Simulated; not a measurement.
**Ti2C: a listed cell, distorted in several ways**

Aim: see how energy, forces, stress and gap of Ti2C answer to random distortions, further strains and shifts, swapped elements, distortions that keep the symmetry, other functionals. Nothing is relaxed unless a step says so.

Method: DFT PBE, scalar-relativistic, plane waves, PAW.

**1. The system as given**

Symmetry: R-3m, No. 166, trigonal system. Conventional cell: a = 3.081 Å, b = 3.081 Å, c = 14.441 Å, α = 90.00°, β = 90.00°, γ = 120.00°. Around Ti (site symmetry 3m) lie 3 C at 2.11 Å. C (site symmetry -3m) is surrounded by 6 Ti at 2.11 Å.

As a file:

```xyz
3
Lattice="1.5407 0.8895 4.8138 -1.5407 0.8895 4.8138 0.0000 -1.7790 4.8138" Properties=species:S:1:pos:R:3 pbc="T T T"
Ti    0.0000    0.0000    3.5453
Ti    0.0000    0.0000   10.8960
C     0.0000    0.0000    7.2207
```

The structure comes from the Materials Project (structure only).

**2. A change within the space group**

Against the listed cell: strain xx, yy, zz, yz, xz, xy = -0.2, -0.2, +1.3, +0.0, +0.0, +0.0 %; atoms moved by 0.06 Å root mean square, at most 0.07 Å.

The input, input.yaml:

```yaml
crystal:
  lattice:
    - [1.5375243427, 0.8876900931, 4.8760600345]
    - [-1.5375243427, 0.8876900931, 4.8760600345]
    - [0.0, -1.7753801863, 4.8760600345]
  atoms:
    - { symbol: Ti, position: [0.2505863361, 0.2505863361, 0.2505863361] }
    - { symbol: Ti, position: [0.7494136639, 0.7494136639, 0.7494136639] }
    - { symbol: C, position: [0.5, 0.5, 0.5] }
basis:
  ecutwfc: 420
kpoints:
  mp_grid: { grid: [15, 15, 15] }
hamiltonian:
  xc: pbe
scf:
  occupations: { method: gaussian, width: 0.1 }
output:
  forces: true
  stress: true
  eigenvalues: true
  populations: true
  write_density: true
  write_potential: true
  elf: true
  volumetric_format: npy
```

Started as:

```sh
$ dft run input.yaml --threads 1 --pin off --max-ram 1331MiB --backend cpu --events-out ev --progress --plain --runs-dir out
```

Standard output:

```text
Warning: RAYON_NUM_THREADS=1 ignored (pool sized by the plan → 1); use --threads N
basis.fft_grid_basis auto: the FFT boxes are laid along the combinations [[1, -1, 0], [0, 1, 0], [0, -1, 1]] of the cell's own vectors, 3.075, 5.189 and 3.075 Å long. The dense box has 24×36×24 points. Along the cell's own vectors, as sized, it would have 36×36×36, 2.25 times as many. Of the 12 symmetry operations that the crystal satisfies within crystal.symmetry.tolerance (time reversal apart; of a slab, those that keep its plane) the dense box along the cell's own vectors carries 12, and the one as laid loses 8 of those. basis.fft_grid_basis: typed keeps the cell's own vectors: state it where this run's energies or levels are differenced outside the engine with another run's, or held beside a run that keeps those vectors. Those combinations have planes normal to reciprocal vector 3, as the cell's own vectors have. Each planar average written beside output.write_density, output.write_potential has a row for each plane of the box: 24. The volumetric files lie along those combinations, not along the cell's own vectors: a cube or XSF file states them, and fields.json those of NumPy files.
Engine: dft, x86_64-unknown-linux-gnu
Pseudopotentials: kind: paw
Pseudopotential: Ti, paw, valence charge 12, recommended cutoff 420 eV (normal), Ti.paw
Pseudopotential: C, paw, valence charge 4, recommended cutoff 420 eV (normal), C.paw
Functional definition: PBE
  parameter kappa = 0.804
  parameter beta = 0.06672455060314922
  exchange = pbe_x(kappa = kappa, mu = beta*pi^2/3)
  correlation = pbe_c(beta = beta)
Crystal: 3 atoms, lattice volume = 39.930 Å³
Basis set: ecut = 420 eV, 785 PW (Γ), FFT grids on a1−a2, a2, −a2+a3, exchange–correlation on 48×72×48 points (8 copies of the dense FFT grid, shifted against one another)
Bands: 18, of which v1, the nominal top of the filled ones, is band 14 counted from 1 (13 counted from 0)
Symmetry: 12 space group operations
Space group: R-3m (ITA 166), of the structure as read, at distance tolerance 3.4e-5 Å
k-points: 344 of 3375
Non-local potential: Ti, projectors of the file, l = 0: 3, l = 1: 2, l = 2: 3, l = 3: 1
Non-local potential: C, projectors of the file, l = 0: 2, l = 1: 2, l = 2: 1
PAW form: soft (Blöchl's): semilocal exchange-correlation on the pseudo side does not see the compensation charge
PAW one-centre angular grid: Ti, 590 points (default); XC on 64 Gauss nodes
PAW one-centre angular grid: C, 110 points (default); XC on 64 Gauss nodes
Initial density: superposition of atomic densities (neutral atoms: chi_scale 0, normalization atom), corrected by the library's trained network
Initial wavefunctions: pseudopotential atomic-orbital guess
Functional: x = pbe(κ = 0.804, μ = 0.2195149727645171), c = pbe(β = 0.06672455060314922)
SCF iter   1: F=—  HF=-5252.111066 eV  |F-HF|=—  |Δ(HF+E_count)|=         —  Δρ=6.93e-3  dr2=1.92e-2  ethr=1.77e-3  ⟨swp⟩=4.1  Hψ=25670  notcnv=0
preconditioner: auto → Kerker (q_TF=auto, 2.572 Å⁻¹)  [metal: Δε(μ)=0.008 eV  Ē_g=5.206 eV  σ=0.100 eV  W_gap=0.04  n_scr=14 (ndim 8)  ℏωp=20.4 eV  f_vac=0.000  D(μ)=1.86/eV (n_scr^D=16)]
SCF iter   2: F=—  HF=-5252.108233 eV  |F-HF|=—  |Δ(HF+E_count)|=   2.83e-3  Δρ=3.96e-3  dr2=7.75e-3  ethr=6.85e-5  ⟨swp⟩=1.0  Hψ=8944  notcnv=0
SCF iter   3: F=—  HF=-5252.106957 eV  |F-HF|=—  |Δ(HF+E_count)|=   1.28e-3  Δρ=7.09e-4  dr2=3.31e-4  ethr=2.77e-5  ⟨swp⟩=2.0  Hψ=7295  notcnv=0
SCF iter   4: F=—  HF=-5252.106894 eV  |F-HF|=—  |Δ(HF+E_count)|=   6.33e-5  Δρ=1.69e-4  dr2=1.78e-5  ethr=1.18e-6  ⟨swp⟩=2.2  Hψ=7603  notcnv=0
SCF iter   5: F=—  HF=-5252.106866 eV  |F-HF|=—  |Δ(HF+E_count)|=   2.78e-5  Δρ=7.34e-5  dr2=2.06e-6  ethr=6.35e-8  ⟨swp⟩=2.3  Hψ=9021  notcnv=0
SCF iter   6: F=—  HF=-5252.106866 eV  |F-HF|=—  |Δ(HF+E_count)|=   3.84e-7  Δρ=1.91e-5  dr2=1.60e-7  ethr=7.35e-9  ⟨swp⟩=2.0  Hψ=8300  notcnv=0
SCF iter   7: F=-5252.106866 eV  HF=-5252.106866 eV  |F-HF|=5.73e-9  |Δ(HF+E_count)|=   2.11e-8  Δρ=6.22e-6  dr2=1.33e-8  ethr=3.57e-10  ⟨swp⟩=7.6  Hψ=36909  notcnv=0
SCF 1 converged in 7 iterations: F = -5252.106866 eV  dr2 = 1.33e-8
SCF converged after 7 iterations
Free energy (F): -5252.106866 eV
Harris-Foulkes:  -5252.106866 eV  (|F-HF|=5.73e-9)
Internal energy: -5252.097104 eV  (E = F + TS)
E sigma→0 (E₀):  -5252.101985 eV
Entropy (-TS):   -0.009762 eV (-3.254 meV/atom)
Fermi energy:    13.209638 eV
--- Per-component energies (eV) ---
  E_band       = -297.241988
  E_kinetic    = 631.574164
  E_local      = -1712.622447  (includes V_loc(G=0)·N_el)
  E_nonlocal   = 39.902978
  E_hartree    = 697.096289
  E_xc         = -243.900135
  E_vxc        = -304.714115  (∫ρ·V_xc dr)
  E_paw        = -2192.509440  (= ΣΔE_a)
  E_vpaw       = -345.571890  (= ΣTr[D̂ρ^β])
  E_aug_tail   = 0.000283  (compensation charges beyond the density's cutoff)
  E_ewald      = -2471.638795
  E_smearing   = -0.009762  (= −TS)
  E_closure    = -0.000000  (closes the sum)
  Σ components = -5252.106866   (vs F -5252.106866, Δ=0.00e0)
--- Forces (eV/Å), atoms counted from 1 ---
  atom   1  Ti     0.00000000     0.00000000    -1.56281534
  atom   2  Ti     0.00000000    -0.00000000     1.56281534
  atom   3  C     -0.00000000     0.00000000     0.00000000
  max |Σ_I F_I| component: 6.66e-16 eV/Å
--- Stress (GPa, compression-positive) ---
       -3.721668       0.000000       0.000000
        0.000000      -3.721668       0.000000
        0.000000       0.000000     -10.896927
  P = ⅓ Tr σ = -6.1134 GPa (-61.134 kbar)
--- Band table (eV; the first three rows and the last of 344) ---
  k-point 0: bands = ["-43.5938", "-43.5111", "-20.1214", "-19.6612", "-19.6612", "-19.6187", "-19.5978", "-19.5978", "1.8692", "8.5143", "10.9305", "11.1271", "11.1271", "13.7679", "13.7679", "14.0213", "15.0614", "15.0614"]
  k-point 1: bands = ["-43.5910", "-43.5102", "-20.1136", "-19.6749", "-19.6638", "-19.6217", "-19.6134", "-19.6018", "1.9330", "8.5909", "10.5943", "11.1402", "11.3901", "13.6926", "13.8134", "14.0619", "14.8638", "15.0684"]
  k-point 2: bands = ["-43.5831", "-43.5075", "-20.0910", "-19.7132", "-19.6712", "-19.6572", "-19.6314", "-19.6131", "2.1151", "8.8088", "10.1728", "11.1701", "11.5826", "13.4793", "13.9426", "14.1628", "14.4618", "15.1147"]
  k-point 343: bands = ["-43.5521", "-43.5494", "-19.8948", "-19.8574", "-19.6522", "-19.6434", "-19.6277", "-19.6224", "2.1912", "7.6508", "11.1932", "11.3330", "12.4894", "12.8160", "13.8606", "14.1071", "14.7713", "14.7956"]
--- Löwdin populations: 3 sites ---
  site symbol       q [e]
     0     Ti     11.4589
     1     Ti     11.4589
     2      C      4.8683
  spilling = 0.007641 (of n_electrons = 28.000000)
```

It took 9.3 s on 1 thread of an x86-64 CPU, shared host; peak memory 0.53 GiB.

Site by site:

| atom | Löwdin electrons |
| --- | --- |
| Ti1 | 11.46 |
| Ti2 | 11.46 |
| C3 | 4.87 |

The Löwdin counts miss 0.21 of the 28 electrons, which the atomic orbitals do not span, so they are no charges.

The maps below are laid out on this run's own conventional cell (a, b, c = 3.075, 3.075, 14.628 Å).

Density in a lattice plane of the grid's cell (edges 3.08 and 14.63 Å, at 0.000 of the third edge), which holds Ti and C.

Ten even steps from '0' (0.13 e/Å³) to '9' (10.09 e/Å³):
```
000000
000000
000000
100000
950005
100000
000000
000000
000000
110001
000000
000000
000000
100000
950005
100000
000000
000000
000000
000000
```
Columns run along the first of these edges and rows up along the second, over one cell in 6 and 20 even steps from the bottom left corner. Atoms in the plane (fractional): Ti at (1.00, 0.25), Ti at (0.00, 0.75), C at (1.00, 0.50).

ELF in the same plane.

Ten even steps from '0' (0.00) to '9' (0.80):
```
631113
321212
237773
524842
071317
632523
443234
631213
982128
087278
982128
631213
443234
632523
071317
524842
237773
321212
631113
984348
```
Columns run along the first of these edges and rows up along the second, over one cell in 6 and 20 even steps from the bottom left corner. Atoms in the plane (fractional): Ti at (1.00, 0.25), Ti at (0.00, 0.75), C at (1.00, 0.50).

Both are smooth fields of the valence electrons: close to the nuclei they are not physical.

The highest ELF values outside the cores: 0.81 in the shell around C, 0.7 Å from C; 0.80 between the atoms, 2.1 Å from Ti; 0.80 beside C, off the lines to its neighbours, 0.8 Å from C.

**3. A random distortion, cell strained**

What differs from the listed cell: strain xx, yy, zz, yz, xz, xy = +0.8, -2.1, +1.0, -0.1, +0.4, -1.8 %; atoms moved by 0.25 Å root mean square, at most 0.28 Å.

The input, input.yaml:

```yaml
crystal:
  lattice:
    - [1.5576868526, 0.8391376146, 4.8685962002]
    - [-1.5479292848, 0.8949417027, 4.8551613121]
    - [0.0532065419, -1.7454879518, 4.8639869245]
  atoms:
    - { symbol: Ti, position: [0.1796570209, 0.2060152009, 0.3485320022] }
    - { symbol: Ti, position: [0.7931069488, 0.7807748774, 0.7288704321] }
    - { symbol: C, position: [0.527237904, 0.5132117954, 0.4225938184] }
basis:
  ecutwfc: 420
kpoints:
  mp_grid: { grid: [14, 14, 14] }
hamiltonian:
  xc: pbe
scf:
  occupations: { method: gaussian, width: 0.1 }
output:
  forces: true
  stress: true
  eigenvalues: true
  populations: true
```

Started as:

```sh
$ dft run input.yaml --threads 1 --pin off --max-ram 1331MiB --backend cpu --events-out ev --progress --plain --runs-dir out
```

Standard output, shortened:

```text
Warning: RAYON_NUM_THREADS=1 ignored (pool sized by the plan → 1); use --threads N
[...]
[... 4 set-up lines as earlier in the session ...]
[...]
Crystal: 3 atoms, lattice volume = 39.439 Å³
Basis set: ecut = 420 eV, 763 PW (Γ), FFT grids on a1−a3, a2−a3, a3, exchange–correlation on 40×48×72 points (8 copies of the dense FFT grid, shifted against one another)
Bands: 18, of which v1, the nominal top of the filled ones, is band 14 counted from 1 (13 counted from 0)
Symmetry: 1 space group operations
Space group: P1 (ITA 1), of the structure as read, at distance tolerance 3.4e-5 Å
k-points: 1376 of 2744 (time reversal used)
[...]
SCF converged after 7 iterations
Free energy (F): -5250.771383 eV
[...]
E sigma→0 (E₀):  -5250.766453 eV
Entropy (-TS):   -0.009859 eV (-3.286 meV/atom)
Fermi energy:    13.374369 eV
[...]
--- Forces (eV/Å), atoms counted from 1 ---
  atom   1  Ti     0.61940367     2.44603593     2.13543422
  atom   2  Ti    -0.34217061     0.54550035    -4.97201271
  atom   3  C     -0.27722781    -2.99152803     2.83662534
[...]
--- Stress (GPa, compression-positive) ---
       19.606951       4.663654       2.527104
        4.663653      25.354920       8.795741
        2.527104       8.795741      19.910241
  P = ⅓ Tr σ = 21.6240 GPa (216.240 kbar)
--- Band table (eV; the first three rows and the last of 1376) ---
  k-point 0: bands = ["-43.4525", "-42.9836", "-20.0416", "-19.5534", "-19.5147", "-19.2472", "-19.1404", "-19.0401", "1.8240", "8.1961", "9.5980", "10.3304", "11.2690", "13.5532", "13.7313", "14.2499", "14.8407", "15.5665"]
[...]
--- Löwdin populations: 3 sites ---
  site symbol       q [e]
     0     Ti     11.4932
     1     Ti     11.4726
     2      C      4.8328
  spilling = 0.007197 (of n_electrons = 28.000000)
```

Run time: 58 s. Hardware: 1 thread of an x86-64 CPU, shared host; peak memory 1.2 GiB.

Site by site:

| atom | Löwdin electrons |
| --- | --- |
| Ti1 | 11.49 |
| Ti2 | 11.47 |
| C3 | 4.83 |

The Löwdin counts miss 0.20 of the 28 electrons, which the atomic orbitals do not span, so they are no charges.

(Part 1 of 2 ends here.)
